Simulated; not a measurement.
This script for a phonon calculation by linear response of CaMg3, space group Pm-3m with the program's Python interface holds a mistake.

The script reads `camg3.extxyz`:
```text
4
Lattice="4.75394743 0.0 0.0 0.0 4.75394743 0.0 0.0 0.0 4.75394743" Properties=species:S:1:pos:R:3 pbc="T T T"
Ca    0.00000000    0.00000000    0.00000000
Mg    2.37697372    2.37697372    0.00000000
Mg    2.37697372    0.00000000    2.37697372
Mg    0.00000000    2.37697372    2.37697372
```

`dfpt_camg3.py`
```python
"""Zone-centre and zone-boundary phonons of CaMg3 by linear response."""

from pathlib import Path

import dft as az
import numpy as np

SETTINGS = {
    "functional": "lda",
    "smearing": "fixed",
    "max_iterations": 95,
    "kgrid": (8, 8, 8),
}

cell = az.Crystal.from_extxyz("camg3.extxyz")

base = cell.calculation()
base = base.functional(SETTINGS["functional"])
base = base.basis(34 * az.Ry)
base = base.occupations(SETTINGS["smearing"])
base = base.scf(max_iterations=SETTINGS["max_iterations"])
base = base.kpoints(*SETTINGS["kgrid"])
base = base.phonons("dfpt", points=[(0, 0, 0), (0.5, 0.5, 0)])
done = base.run(threads=1, runs_dir="runs")
ph = done.phonons

for q in ph.qpoints:
    print("q =", np.round(q.q_frac, 3), "1/cm:", " ".join(f"{w:.1f}" for w in q.omega_inv_cm))
```

Running `python dfpt_camg3.py` prints:
```text
RunWarning: iter 1: σ=0 fill of 20 bands saw a band overlap (occupied 5.7651 eV > unoccupied 4.4751 eV) — on an unconverged iterate often a transient of an unconverged empty band; one that stands at the close is told there (band_overlap_at_count); if the run fails to converge, the spectrum is likely genuinely metallic at σ=0 — use a smearing of finite width or the tetrahedron method (which not every kind of run takes: see the entry of scf.occupations.method in the input reference), with at least one empty band (raise scf.n_extra_bands, or leave it out; where the count is already the smallest k-point's plane-wave count, raise basis.ecutwfc first)
RunWarning: a fill by count may have filled part of one level: at k-index 0 the highest filled band, 5.597075 eV, and the lowest empty band, 5.597075 eV, stand 0.000e0 eV apart, within the solve's uncertainty, 3.162e-6 eV. If they are one level, whatever splits it, however little, can move the result. A smearing (`scf.occupations.method` with a `width`) well over the split that the run's distortions make, where the deck can take one, can fill the level evenly. On an open shell (a free atom, a radical) an even fill, a smearing's or one that the run's symmetry operations hold, can lie tenths of an eV above a state that splits the level, and an energy difference taken against it is then off by as much. To look for that state on an open shell, re-run with `crystal.symmetry.detect: false`, without `crystal.symmetry.time_reversal: true` (on a non-collinear deck from a starting moment too), where the deck allows it, and compare the energies; that run can end on one of several states, or fail to converge. If the gap is true, a tighter SCF threshold (`scf.convergence.dr2_threshold`, or `saddle.dr2_threshold`, `phonons.dr2_threshold` by `fd` or `hamiltonian.hubbard.lr.dr2_threshold` where [...]
RunWarning: the bands overlap at the fill by count (20 filled at each k-point of a channel): the highest filled level, 5.773024 eV at k-index 4, stands 1.3079 eV over the lowest empty one, 4.465150 eV at k-index 34, so that a fill of the lowest levels lies lower and no gap is reported. A metal, or a carrier in a host's bands, wants a smearing of finite width or the tetrahedron method (`scf.occupations.method`). A defect's level that its images broaden is meant whole, and this fill is then the right one; a shifted mesh or single k-points narrow the overlap
RunWarning: the bands of the NSCF response pass on 125 k-points overlap at the fill by count (20 filled at each k-point of a channel): the highest filled level, 5.773024 eV at k-index 100, stands 1.3079 eV over the lowest empty one, 4.465150 eV at k-index 124, so that a fill of the lowest levels lies lower and no gap is reported. A metal, or a carrier in a host's bands, wants a smearing of finite width or the tetrahedron method (`scf.occupations.method`). A defect's level that its images broaden is meant whole, and this fill is then the right one; a shifted mesh or single k-points narrow the overlap
Traceback (most recent call last):
  File "dfpt_camg3.py", line 24, in <module>
    done = base.run(threads=1, runs_dir="runs")
  ...
dft.StepError: a DFPT response about bands that are each full or empty needs each spin channel's highest filled band to stand apart from its lowest empty one at every k-point that it solves. Channel 0 fills its lowest 20 bands, and at k = (0, 0, 0) (k in fractional coordinates) the highest filled band, 5.597075 eV, and the lowest empty band, 5.597075 eV, cannot be told apart: 8.704e-14 eV apart, within the solve's uncertainty, 3.162e-6 eV. If they are one level, only part of it is filled, and the response would follow whichever part the eigensolver returned. If the two levels are distinct, lower that uncertainty (tighten scf.convergence.dr2_threshold (if unset, the value in force may already be tighter than the key's default, set by another part of the input; each SCF's setup event in the run's event stream (--events-out) reports it as dr2_threshold_ev); where that does not lower it, raise scf.n_extra_bands). Where the level is cut at k + q alone, scf.occupations.method: fixed can fill it evenly if scf.n_extra_bands reaches past it. Otherwise scf.occupations.method: fermi_dirac with the default scf.occupations.width fills such a level evenly, which leaves it partly filled; [...]
The last result that the run could keep is in <dir> where next_state_free_energy_ev on a file's second line is a number, the run has left its state, where lower_state_in_no_save there is true it has gone on to a lower one that no save has, where lower_state_not_kept there is true it has shown a lower one that it does not keep, where withdrawn there is true it has taken that telling back, where relaxation_convergence_pending there is true the relaxation had not been seen to end on it, where checkpoint_pending there is true a resume need not go on from it, and where ended_on there is non_converged, with further_exchange_loops ahead (goes_on_to, as later_telling there has it, where it stands), the run gives no result, that one neither; one whose goes_on_to is unconverged_end is of a structure not shown to be relaxed.
```
(Warnings from the package without file and line, shortened; library frames cut from the traceback.)

Find the fault and give the corrected script.

The fault: fixed occupations, though the bands overlap at this level of theory. Mended:

```diff
--- before
+++ after
@@ -9,3 +9,3 @@
     "functional": "lda",
-    "smearing": "fixed",
+    "smearing": "cold",
     "max_iterations": 95,
```

The mended script runs so:

Running `python dfpt_camg3.py` prints:
```text
q = [0. 0. 0.] 1/cm: -0.0 -0.0 0.0 128.6 128.6 128.6 165.7 165.7 165.7 204.3 204.3 204.3
q = [0.5 0.5 0. ] 1/cm: 70.8 94.5 94.5 106.5 134.2 148.2 154.0 154.0 163.2 168.5 187.1 187.1
```

What to keep in mind:
- The cell isn't relaxed first, so the values belong to this volume.
- This cell is a computed structure, which may not be the phase found in nature.
- The structure is taken as given; imaginary modes can come from an unrelaxed or unstable start. Phonons of metals also depend on mesh and smearing.
- Timing: 5.1 min on 1 thread of Arm Neoverse V1 (shared host), peak memory 1.1 GiB.

(Lines on the test bed's own set-up are left out of the output.)
